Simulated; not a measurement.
# NiSb2: from the listed structure to its properties, part 2 of 3

Aim: for NiSb2, find the equilibrium cell, compute bands, density of states and charges and compare with the cell as listed.

DFT PBEsol, scalar-relativistic, plane waves, PAW. Earlier steps stand in the parts before.

## (3) Full relaxation

The input, input.yaml:

```yaml
crystal:
  lattice:
    - [5.1823, 0.0, 0.0]
    - [0.0, 6.3168, 0.0]
    - [0.0, 0.0, 3.8403]
  atoms:
    - { symbol: Ni, position: [0.0, 0.0, 0.0] }
    - { symbol: Ni, position: [0.5, 0.5, 0.5] }
    - { symbol: Sb, position: [0.2189, 0.3593, 0.0] }
    - { symbol: Sb, position: [0.7811, 0.6407, 0.0] }
    - { symbol: Sb, position: [0.7189, 0.1407, 0.5] }
    - { symbol: Sb, position: [0.2811, 0.8593, 0.5] }
basis:
  ecutwfc: 420
kpoints:
  mp_grid: { grid: [8, 6, 10] }
hamiltonian:
  xc: pbesol
scf:
  occupations: { method: gaussian, width: 0.1 }
output:
  forces: true
  stress: true
  eigenvalues: true
  write_density: true
  write_potential: true
  elf: true
  volumetric_format: npy
relax:
  adjacent_minimum: "off"
  f_tol: 0.005
  max_steps: 80
  cell: { stress_tol: 0.05 }
```

Started as:

```
dft run input.yaml --threads 1 --pin off --max-ram 2560MiB --backend cpu --events-out ev --progress --plain --runs-dir out
```

Standard output:

```text
Warning: RAYON_NUM_THREADS=1 ignored (pool sized by the plan → 1); use --threads N
Engine: dft, aarch64-unknown-linux-gnu
Pseudopotentials: kind: paw
Pseudopotential: Ni, paw, valence charge 18, recommended cutoff 420 eV (normal), Ni.paw
Pseudopotential: Sb, paw, valence charge 15, recommended cutoff 420 eV (normal), Sb.paw
Functional definition: PBEsol
  exchange = pbesol_x
  correlation = pbesol_c
Crystal: 6 atoms, lattice volume = 125.714 Å³
Basis set: ecut = 420 eV, 2457 PW (Γ), exchange–correlation on 72×90×54 points (8 copies of the dense FFT grid, shifted against one another)
Bands: 58, of which v1, the nominal top of the filled ones, is band 48 counted from 1 (47 counted from 0)
Symmetry: 8 space group operations
Space group: Pnnm (ITA 58), of the structure as read, at distance tolerance 5.0e-5 Å
k-points: 120 of 480
Non-local potential: Ni, projectors of the file, l = 0: 3, l = 1: 2, l = 2: 3, l = 3: 1
Non-local potential: Sb, projectors of the file, l = 0: 2, l = 1: 2, l = 2: 2, l = 3: 2
PAW form: soft (Blöchl's): semilocal exchange-correlation on the pseudo side does not see the compensation charge
PAW frozen core: Ni, regenerated for the run's functional, and the local potential with it (the file was generated under x = pbe(κ = 0.804, μ = 0.2195149727645171), c = pbe(β = 0.06672455060314922))
PAW frozen core: Sb, regenerated for the run's functional, and the local potential with it (the file was generated under x = pbe(κ = 0.804, μ = 0.2195149727645171), c = pbe(β = 0.06672455060314922))
PAW one-centre angular grid: Ni, 590 points (default); XC on 64 Gauss nodes
PAW one-centre angular grid: Sb, 590 points (default); XC on 64 Gauss nodes
Initial density: superposition of atomic densities (neutral atoms: chi_scale 0, normalization atom), corrected by the library's trained network
Initial wavefunctions: pseudopotential atomic-orbital guess
Functional: x = pbesol(κ = 0.804, μ = 0.12345679012345678), c = pbesol(β = 0.046)
SCF iter   1: F=—  HF=-37243.713003 eV  |F-HF|=—  |Δ(HF+E_count)|=         —  Δρ=1.64e-2  dr2=2.36e-1  ethr=1.77e-3  ⟨swp⟩=7.5  Hψ=27222  notcnv=0  defer=61
preconditioner: auto → Kerker (q_TF=auto, 2.608 Å⁻¹)  [metal: Δε(μ)=0.012 eV  Ē_g=20.119 eV  σ=0.100 eV  W_gap=0.07  n_scr=38 (ndim 8)  ℏωp=29.6 eV  f_vac=0.002  D(μ)=2.82/eV (n_scr^D=16)]
SCF iter   2: F=—  HF=-37243.693845 eV  |F-HF|=—  |Δ(HF+E_count)|=   1.92e-2  Δρ=5.03e-3  dr2=2.73e-2  ethr=2.46e-4  ⟨swp⟩=2.0  Hψ=8712  notcnv=0  defer=180
SCF iter   3: F=—  HF=-37243.691651 eV  |F-HF|=—  |Δ(HF+E_count)|=   2.19e-3  Δρ=1.22e-3  dr2=2.57e-3  ethr=2.85e-5  ⟨swp⟩=1.0  Hψ=6526  notcnv=0  defer=180
SCF iter   4: F=—  HF=-37243.691409 eV  |F-HF|=—  |Δ(HF+E_count)|=   2.42e-4  Δρ=2.08e-4  dr2=9.40e-5  ethr=2.67e-6  ⟨swp⟩=2.0  Hψ=7657  notcnv=0  defer=180
SCF iter   5: F=—  HF=-37243.691405 eV  |F-HF|=—  |Δ(HF+E_count)|=   3.87e-6  Δρ=7.15e-5  dr2=1.09e-5  ethr=9.79e-8  ⟨swp⟩=2.0  Hψ=11067  notcnv=0  defer=180
SCF iter   6: F=—  HF=-37243.691403 eV  |F-HF|=—  |Δ(HF+E_count)|=   2.47e-6  Δρ=3.08e-5  dr2=1.62e-6  ethr=1.14e-8  ⟨swp⟩=2.2  Hψ=11045  notcnv=0  defer=180
SCF iter   7: F=—  HF=-37243.691403 eV  |F-HF|=—  |Δ(HF+E_count)|=   1.89e-8  Δρ=7.84e-6  dr2=1.12e-7  ethr=1.69e-9  ⟨swp⟩=2.0  Hψ=9492  notcnv=0  defer=180
SCF iter   8: F=-37243.691403 eV  HF=-37243.691403 eV  |F-HF|=1.20e-8  |Δ(HF+E_count)|=   1.66e-9  Δρ=4.06e-6  dr2=2.45e-8  ethr=1.04e-10  ⟨swp⟩=13.2  Hψ=47314  notcnv=0
SCF 1 converged in 8 iterations: F = -37243.691403 eV  dr2 = 2.45e-8
relax step   1: F+E_penalty+E_count = -37243.69140264 eV  Δ(F+E_penalty+E_count) = +0.000e0 eV  max|allowed force component| = 7.655e-2 eV/Å  Δτ_max = 0.0000 Å  P = -1.451 GPa  Ω = 125.714 Å³  (8 SCF iters, dr2 threshold 1.00e-7 eV, accepted)
Crystal: 6 atoms, lattice volume = 123.214 Å³
Basis set: ecut = 420 eV, 2429 PW (Γ), exchange–correlation on 72×90×54 points (8 copies of the dense FFT grid, shifted against one another)
Initial density: handed on by an earlier stage of this run
Initial wavefunctions: those handed on with the density
iter 1 solved again at ethr=1.70e-5 eV; its pass at ethr=3.10e-3 eV (dr2=1.64e-2 eV) is discarded
SCF iter   1: F=—  HF=-37243.703585 eV  |F-HF|=—  |Δ(HF+E_count)|=         —  Δρ=3.10e-3  dr2=1.64e-2  ethr=1.70e-5  ⟨swp⟩=1.1  Hψ=35374  notcnv=0
preconditioner: auto → Kerker (q_TF=auto, 2.617 Å⁻¹)  [metal: Δε(μ)=0.019 eV  Ē_g=20.241 eV  σ=0.100 eV  W_gap=0.11  n_scr=38 (ndim 8)  ℏωp=29.9 eV  f_vac=0.000  D(μ)=2.92/eV (n_scr^D=20)]
SCF iter   2: F=—  HF=-37243.702262 eV  |F-HF|=—  |Δ(HF+E_count)|=   1.32e-3  Δρ=1.52e-3  dr2=5.47e-3  ethr=1.70e-5  ⟨swp⟩=1.0  Hψ=6960  notcnv=0
SCF iter   3: F=—  HF=-37243.701310 eV  |F-HF|=—  |Δ(HF+E_count)|=   9.52e-4  Δρ=6.23e-4  dr2=6.44e-4  ethr=5.70e-6  ⟨swp⟩=1.2  Hψ=6996  notcnv=0
SCF iter   4: F=—  HF=-37243.701253 eV  |F-HF|=—  |Δ(HF+E_count)|=   5.66e-5  Δρ=1.98e-4  dr2=3.30e-5  ethr=6.70e-7  ⟨swp⟩=2.0  Hψ=7880  notcnv=0
SCF iter   5: F=—  HF=-37243.701255 eV  |F-HF|=—  |Δ(HF+E_count)|=   1.79e-6  Δρ=3.34e-5  dr2=2.02e-6  ethr=3.44e-8  ⟨swp⟩=1.9  Hψ=7777  notcnv=0
SCF iter   6: F=-37243.701255 eV  HF=-37243.701255 eV  |F-HF|=1.13e-7  |Δ(HF+E_count)|=   9.50e-9  Δρ=1.37e-5  dr2=4.07e-7  ethr=6.25e-10  ⟨swp⟩=11.3  Hψ=54967  notcnv=0
SCF 2 converged in 6 iterations: F = -37243.701255 eV  dr2 = 4.07e-7
  Residual-converged pass: ⟨swp⟩=1.0  Hψ=7442  notcnv=0  max |occ|·‖R‖ = 7.1e-9 eV (tolerance 1.0e-8 eV)  dr2=4.07e-7  dr2_onsite=4.92e-8  max |Δocc| = 2.0e-10
relax step   2: F+E_penalty+E_count = -37243.70125460 eV  Δ(F+E_penalty+E_count) = -9.852e-3 eV  max|allowed force component| = 8.121e-2 eV/Å  Δτ_max = 0.0197 Å  P = +0.512 GPa  Ω = 123.214 Å³  energy of the carried Pulay correction = +8.153e-4 eV  (6 SCF iters, dr2 threshold 6.00e-7 eV, accepted)
Crystal: 6 atoms, lattice volume = 123.640 Å³
iter 1 solved again at ethr=6.10e-7 eV; its pass at ethr=3.10e-3 eV (dr2=5.85e-4 eV) is discarded
SCF iter   1: F=—  HF=-37243.703548 eV  |F-HF|=—  |Δ(HF+E_count)|=         —  Δρ=7.59e-4  dr2=7.12e-4  ethr=6.10e-7  ⟨swp⟩=2.9  Hψ=31229  notcnv=0
preconditioner: auto → Kerker (q_TF=auto, 2.616 Å⁻¹)  [metal: Δε(μ)=0.007 eV  Ē_g=20.232 eV  σ=0.100 eV  W_gap=0.04  n_scr=38 (ndim 8)  ℏωp=29.9 eV  f_vac=0.000  D(μ)=2.90/eV (n_scr^D=20)]
SCF iter   2: F=—  HF=-37243.703489 eV  |F-HF|=—  |Δ(HF+E_count)|=   5.94e-5  Δρ=4.03e-4  dr2=2.52e-4  ethr=6.10e-7  ⟨swp⟩=1.0  Hψ=6960  notcnv=0
SCF iter   3: F=—  HF=-37243.703448 eV  |F-HF|=—  |Δ(HF+E_count)|=   4.04e-5  Δρ=1.50e-4  dr2=3.11e-5  ethr=2.63e-7  ⟨swp⟩=1.2  Hψ=6989  notcnv=0
SCF iter   4: F=—  HF=-37243.703445 eV  |F-HF|=—  |Δ(HF+E_count)|=   3.16e-6  Δρ=4.01e-5  dr2=9.17e-7  ethr=3.24e-8  ⟨swp⟩=2.0  Hψ=7944  notcnv=0
iter 5 did not close the SCF: its close was put off for the readings that it lacked (scf_convergence_deferred on its scf_iter line)
SCF iter   5: F=-37243.703445 eV  HF=-37243.703445 eV  |F-HF|=1.65e-8  |Δ(HF+E_count)|=   1.04e-8  Δρ=7.39e-6  dr2=5.52e-8  ethr=9.55e-10  ⟨swp⟩=2.0  Hψ=11458  notcnv=0
SCF iter   6: F=-37243.703445 eV  HF=-37243.703445 eV  |F-HF|=1.08e-9  |Δ(HF+E_count)|=   3.28e-9  Δρ=2.52e-6  dr2=1.05e-8  ethr=5.75e-11  ⟨swp⟩=6.4  Hψ=47576  notcnv=0
SCF 3 converged in 6 iterations: F = -37243.703445 eV  dr2 = 1.05e-8
relax step   3: F+E_penalty+E_count = -37243.70344526 eV  Δ(F+E_penalty+E_count) = -2.191e-3 eV  max|allowed force component| = 2.514e-2 eV/Å  Δτ_max = 0.0102 Å  P = +0.157 GPa  Ω = 123.640 Å³  energy of the carried Pulay correction = +6.751e-4 eV  (6 SCF iters, dr2 threshold 6.00e-7 eV, accepted)
[... 12 lines left out ...]
relax step   4: F+E_penalty+E_count = -37243.70366361 eV  Δ(F+E_penalty+E_count) = -2.184e-4 eV  max|allowed force component| = 4.483e-3 eV/Å  Δτ_max = 0.0037 Å  P = -0.001 GPa  Ω = 123.841 Å³  energy of the carried Pulay correction = +6.094e-4 eV  (6 SCF iters, dr2 threshold 1.45e-7 eV, accepted)
[... 11 lines left out ...]
relax step   5: F+E_penalty+E_count = -37243.70370562 eV  Δ(F+E_penalty+E_count) = -4.200e-5 eV  max|allowed force component| = 1.414e-3 eV/Å  Δτ_max = 0.0013 Å  P = +0.000 GPa  Ω = 123.825 Å³  energy of the carried Pulay correction = +6.146e-4 eV  (6 SCF iters, dr2 threshold 1.30e-8 eV, accepted)
Initial wavefunctions: pseudopotential atomic-orbital guess (no wavefunctions were taken with the density)
iter 1 solved again at ethr=2.52e-7 eV; its pass at ethr=3.10e-3 eV (dr2=2.42e-4 eV) is discarded
SCF iter   1: F=—  HF=-37243.703058 eV  |F-HF|=—  |Δ(HF+E_count)|=         —  Δρ=1.88e-5  dr2=5.75e-8  ethr=2.52e-7  ⟨swp⟩=3.0  Hψ=44327  notcnv=0
eigensolver tolerance schedule: the retry pair's looser diagonalisation over-reported the residual by 4209.32 of it (diagonalisation noise at 0.52 of the residual, at the tolerance the schedule requests for it); recorded, not acted on — ethr = c·dr2/N_el stays at c = 1.0e-1
preconditioner: auto → Kerker (q_TF=auto, 2.615 Å⁻¹)  [metal: Δε(μ)=0.010 eV  Ē_g=20.223 eV  σ=0.100 eV  W_gap=0.06  n_scr=38 (ndim 8)  ℏωp=29.8 eV  f_vac=0.000  D(μ)=2.91/eV (n_scr^D=20)]
SCF iter   2: F=—  HF=-37243.703058 eV  |F-HF|=—  |Δ(HF+E_count)|=   1.52e-7  Δρ=1.00e-5  dr2=3.06e-8  ethr=5.99e-11  ⟨swp⟩=3.1  Hψ=17877  notcnv=0
SCF iter   3: F=—  HF=-37243.703058 eV  |F-HF|=—  |Δ(HF+E_count)|=   1.93e-8  Δρ=3.03e-6  dr2=2.98e-9  ethr=3.19e-11  ⟨swp⟩=2.0  Hψ=9294  notcnv=0
SCF iter   4: F=—  HF=-37243.703058 eV  |F-HF|=—  |Δ(HF+E_count)|=   2.68e-9  Δρ=3.55e-7  dr2=1.03e-10  ethr=3.10e-12  ⟨swp⟩=2.0  Hψ=9347  notcnv=0
iter 5 did not close the SCF: its close was put off for the readings that it lacked (scf_convergence_deferred on its scf_iter line)
SCF iter   5: F=-37243.703058 eV  HF=-37243.703058 eV  |F-HF|=1.46e-11  |Δ(HF+E_count)|=  1.46e-11  Δρ=8.56e-8  dr2=1.50e-11  ethr=1.00e-12  ⟨swp⟩=1.0  Hψ=6960  notcnv=0
SCF iter   6: F=-37243.703058 eV  HF=-37243.703058 eV  |F-HF|=7.28e-12  |Δ(HF+E_count)|=    0.00e0  Δρ=5.39e-8  dr2=6.53e-12  ethr=1.00e-12  ⟨swp⟩=5.0  Hψ=32423  notcnv=0
SCF 6 converged in 6 iterations: F = -37243.703058 eV  dr2 = 6.53e-12
relax step   6: F+E_penalty+E_count = -37243.70305810 eV  Δ(F+E_penalty+E_count) = +6.475e-4 eV  max|allowed force component| = 1.433e-3 eV/Å  Δτ_max = 0.0000 Å  P = +0.004 GPa  Ω = 123.825 Å³  stress off target by 1.26e-2 GPa  SCF on the basis re-selected at this cell (its energy is not comparable with the rows above)  (6 SCF iters)
basis re-selected at this cell: Δ(F+E_penalty+E_count) = +6.475e-4 eV, ΔP = +0.004 GPa vs the last step (what re-selecting the basis moved, of the pressure what is left beyond the Pulay correction that the steps carried, after the strain that the cell walked since its last selection, with what the two solves' SCF thresholds leave and, on support functions, any second-order correction that the steps lacked; it is no measure of the basis error at this ecutwfc). This SCF's stress stands 1.26e-2 GPa from its target on what of the cell is left free (relax.cell.stress_tol is 5.00e-2 GPa) and its largest allowed force component is 1.43e-3 eV/Å (relax.f_tol is 5.00e-3 eV/Å): within both
SCF converged after 6 iterations
Free energy (F): -37243.703058 eV
Harris-Foulkes:  -37243.703058 eV  (|F-HF|=7.28e-12)
Internal energy: -37243.688489 eV  (E = F + TS)
E sigma→0 (E₀):  -37243.695773 eV
Entropy (-TS):   -0.014569 eV (-2.428 meV/atom)
Fermi energy:    13.155050 eV
--- Per-component energies (eV) ---
  E_band       = -1239.515940
  E_kinetic    = 1405.109715
  E_local      = -14847.909341  (includes V_loc(G=0)·N_el)
  E_nonlocal   = 2735.774244
  E_hartree    = 6557.857677
  E_xc         = -722.458946
  E_vxc        = -610.085130  (∫ρ·V_xc dr)
  E_paw        = -21196.771796  (= ΣΔE_a)
  E_vpaw       = -3038.121941  (= ΣTr[D̂ρ^β])
  E_aug_tail   = 0.000956  (compensation charges beyond the density's cutoff)
  E_ewald      = -11177.013003
  E_core_change = 1.722006  (= ΣΔE_core)
  E_smearing   = -0.014569  (= −TS)
  E_closure    = 0.000000  (closes the sum)
  Σ components = -37243.703058   (vs F -37243.703058, Δ=0.00e0)
--- Forces (eV/Å), atoms counted from 1 ---
  atom   1  Ni     0.00000000     0.00000000     0.00000000
  atom   2  Ni     0.00000000     0.00000000     0.00000000
  atom   3  Sb     0.00043848     0.00143339     0.00000000
  atom   4  Sb    -0.00043848    -0.00143339     0.00000000
  atom   5  Sb     0.00043848    -0.00143339     0.00000000
  atom   6  Sb    -0.00043848     0.00143339     0.00000000
  max |Σ_I F_I| component: 0.00e0 eV/Å
--- Stress (GPa, compression-positive) ---
        0.009865       0.000000       0.000000
        0.000000      -0.010477       0.000000
        0.000000       0.000000       0.012602
  P = ⅓ Tr σ = 0.0040 GPa (0.040 kbar)
--- Band table (eV; the first three rows and the last of 120) ---
  k-point 0: bands = ["-90.1054", "-90.1054", "-50.7126", "-50.7125", "-50.6554", "-50.6554", "-50.6091", "-50.6090", "-15.9145", "-15.9054", "-15.8508", "-15.8338", "-15.8127", "-15.8072", "-15.8062", "-15.8050", "-15.7888", "-15.7824", "-15.7806", "-15.7747", "-15.7688", "-15.7640", "-15.7618", "-15.7577", "-15.7560", "-15.7541", "-15.7415", "-15.7301", "0.3298", "3.5408", "3.8275", "5.0930", "7.1061", "8.5185", "9.4214", "10.0576", "10.2302", "10.3808", "10.6114", "10.7881", "10.9244", "10.9250", "10.9680", "11.0357", "11.0960", "11.4892", "12.0042", "12.8300", "14.6838", "15.9290", "16.0646", "16.3716", "16.6004", "16.8838", "18.4059", "18.6472", "19.3547", "19.7319"]
  k-point 1: bands = ["-90.1054", "-90.1054", "-50.7126", "-50.7125", "-50.6555", "-50.6554", "-50.6091", "-50.6090", "-15.9139", "-15.9058", "-15.8501", "-15.8336", "-15.8135", "-15.8103", "-15.8067", "-15.8006", "-15.7891", "-15.7818", "-15.7801", "-15.7733", "-15.7690", "-15.7656", "-15.7647", "-15.7564", "-15.7541", "-15.7512", "-15.7426", "-15.7302", "0.4247", "3.5666", "3.8986", "5.1253", "7.1970", "8.5048", "9.4577", "9.8913", "10.0170", "10.1929", "10.6311", "10.7694", "10.8875", "10.9512", "10.9598", "11.0470", "11.1694", "11.6317", "11.8201", "13.0278", "14.0059", "14.8616", "15.9953", "16.2822", "17.0620", "17.2091", "18.1028", "18.4079", "18.7126", "20.7350"]
  k-point 2: bands = ["-90.1054", "-90.1054", "-50.7126", "-50.7125", "-50.6556", "-50.6555", "-50.6091", "-50.6090", "-15.9125", "-15.9068", "-15.8479", "-15.8326", "-15.8158", "-15.8156", "-15.8052", "-15.7948", "-15.7899", "-15.7797", "-15.7796", "-15.7737", "-15.7701", "-15.7698", "-15.7606", "-15.7544", "-15.7532", "-15.7454", "-15.7451", "-15.7303", "0.7057", "3.5965", "4.1039", "5.2059", "7.4384", "8.3436", "9.5479", "9.5584", "9.5701", "9.9262", "10.6568", "10.7630", "10.8532", "10.9424", "11.0469", "11.2120", "11.2927", "11.4146", "11.6719", "12.9995", "13.3188", "13.9277", "14.6157", "16.1083", "16.9101", "17.1033", "17.7076", "18.7901", "19.3336", "20.0179"]
  k-point 119: bands = ["-90.1054", "-90.1054", "-50.7125", "-50.7125", "-50.6558", "-50.6558", "-50.6090", "-50.6090", "-15.9046", "-15.9046", "-15.8347", "-15.8347", "-15.8320", "-15.8320", "-15.7988", "-15.7988", "-15.7860", "-15.7860", "-15.7728", "-15.7728", "-15.7611", "-15.7611", "-15.7507", "-15.7507", "-15.7494", "-15.7494", "-15.7382", "-15.7382", "3.3902", "3.3902", "4.0864", "4.0864", "7.2381", "7.2381", "7.7213", "7.7213", "10.1322", "10.1322", "10.5302", "10.5302", "10.8607", "10.8607", "11.1188", "11.1188", "11.1371", "11.1371", "12.8450", "12.8450", "14.7214", "14.7214", "15.3803", "15.3803", "15.5410", "15.5410", "18.7436", "18.7436", "19.0657", "19.0657"]
--- Relaxed structure (5 steps of the walk, 5 accepted, 1 SCFs on fresh bases) ---
  F+E_penalty+E_count = -37243.70305810 eV   max|allowed force component| = 1.433e-3 eV/Å   (the final SCF, on the basis selected at the relaxed cell)
  cell:  # Å, volume = 123.8248 Å³
    - [5.150439953075921, 0.0, 0.0]
    - [0.0, 6.275273771718309, 0.0]
    - [0.0, 0.0, 3.831161666761692]
  atoms:
    - { symbol: Ni, position: [5.579001202737545e-20, 4.5770101844204e-20, 0.0] }
    - { symbol: Ni, position: [0.5, 0.5, 0.5] }
    - { symbol: Sb, position: [0.22071617139127958, 0.3578192933344992, 0.0] }
    - { symbol: Sb, position: [0.7792838286087203, 0.6421807066655009, 0.0] }
    - { symbol: Sb, position: [0.7207161713912794, 0.1421807066655008, 0.5] }
    - { symbol: Sb, position: [0.2792838286087204, 0.8578192933344991, 0.5] }
```

Wall time 4.8 min (1 thread of Arm Neoverse V2, shared host); peak memory 0.83 GiB.

Step by step:

| step | E - E(step 1) (eV/cell) | largest force component (eV/Å) | pressure (GPa) | volume (Å³) |
| --- | --- | --- | --- | --- |
| 1 | 0.0000 | 0.0765 | -1.45 | 125.71 |
| 2 | -0.0099 | 0.0812 | 0.51 | 123.21 |
| 3 | -0.0120 | 0.0251 | 0.16 | 123.64 |
| 4 | -0.0123 | 0.0045 | 0.00 | 123.84 |
| 5 | -0.0123 | 0.0014 | 0.00 | 123.82 |
| 6 | -0.0117 | 0.0014 | 0.00 | 123.82 |

Step 1 is the start. Step 6 repeats the geometry before it on a plane-wave basis chosen anew for that cell, so its energy need not be comparable with the rows above.

|  | before | after | change |
| --- | --- | --- | --- |
| a (Å) | 5.182 | 5.150 | -0.6 % |
| b (Å) | 6.317 | 6.275 | -0.7 % |
| c (Å) | 3.840 | 3.831 | -0.2 % |
| volume (Å³/atom) | 20.95 | 20.64 | -1.5 % |
| shortest distance (Å) | 2.537 | 2.517 | -0.8 % |
| space group (0.01 Å) | Pnnm | Pnnm | same |

The run keeps the 8 symmetry operations of the start, so it could not have lowered the symmetry.

Density in a lattice plane of the grid's cell (edges 5.15 and 6.28 Å, at 0.000 of the third edge), which holds Ni and Sb.

Values in e/Å³, 12 rows by 10 columns:
```
 8.16  1.92  0.27  0.12  0.06  0.04  0.06  0.13  0.29  1.86
 0.42  0.26  0.15  0.10  0.06  0.06  0.12  0.27  0.41  0.45
 0.27  0.13  0.08  0.07  0.06  0.10  0.32  1.16  1.93  0.77
 0.34  0.12  0.07  0.06  0.07  0.15  0.67  7.61 17.55  2.80
 0.37  0.20  0.17  0.14  0.12  0.17  0.57  4.42  9.72  1.82
 0.36  0.47  0.72  0.54  0.26  0.17  0.26  0.54  0.72  0.47
 0.37  1.82  9.72  4.42  0.57  0.17  0.12  0.14  0.17  0.20
 0.34  2.80 17.55  7.61  0.67  0.15  0.07  0.06  0.07  0.12
 0.27  0.77  1.93  1.16  0.32  0.10  0.06  0.07  0.08  0.13
 0.42  0.45  0.41  0.27  0.12  0.06  0.06  0.10  0.15  0.26
 8.16  1.86  0.29  0.13  0.06  0.04  0.06  0.12  0.27  1.92
60.59  8.88  0.38  0.11  0.05  0.05  0.05  0.11  0.38  8.87
```
Columns run along the first of these edges and rows up along the second, over one cell in 10 and 12 even steps from the bottom left corner. Atoms in the plane (fractional): Ni at (0.00, 0.00), Sb at (0.22, 0.36), Sb at (0.78, 0.64).

ELF in the same plane.

Values, 12 rows by 10 columns:
```
0.36 0.25 0.22 0.26 0.11 0.04 0.11 0.29 0.25 0.22
0.23 0.21 0.26 0.20 0.09 0.08 0.29 0.46 0.50 0.39
0.45 0.23 0.12 0.08 0.07 0.21 0.38 0.31 0.22 0.36
0.37 0.21 0.07 0.06 0.09 0.32 0.34 0.04 0.00 0.18
0.49 0.44 0.31 0.25 0.18 0.29 0.35 0.11 0.02 0.24
0.69 0.44 0.34 0.35 0.36 0.24 0.36 0.35 0.34 0.44
0.49 0.24 0.02 0.11 0.35 0.29 0.18 0.25 0.31 0.44
0.37 0.18 0.00 0.04 0.34 0.32 0.09 0.06 0.07 0.21
0.45 0.36 0.22 0.31 0.38 0.21 0.07 0.08 0.12 0.23
0.23 0.39 0.50 0.46 0.29 0.08 0.09 0.20 0.26 0.21
0.36 0.22 0.25 0.29 0.11 0.04 0.11 0.26 0.22 0.25
0.73 0.38 0.19 0.23 0.10 0.04 0.10 0.23 0.19 0.38
```
Columns run along the first of these edges and rows up along the second, over one cell in 10 and 12 even steps from the bottom left corner. Atoms in the plane (fractional): Ni at (0.00, 0.00), Sb at (0.22, 0.36), Sb at (0.78, 0.64).

Both are smooth fields of the valence electrons: close to the nuclei they are not physical.

Outside the cores ELF peaks at 0.69 on the Sb–Sb line, 1.4 Å from Sb; 0.53 on the Sb–Ni line, 1.3 Å from Sb; 0.53 between the atoms, 1.3 Å from Sb.

(Part 2 of 3 ends here.)
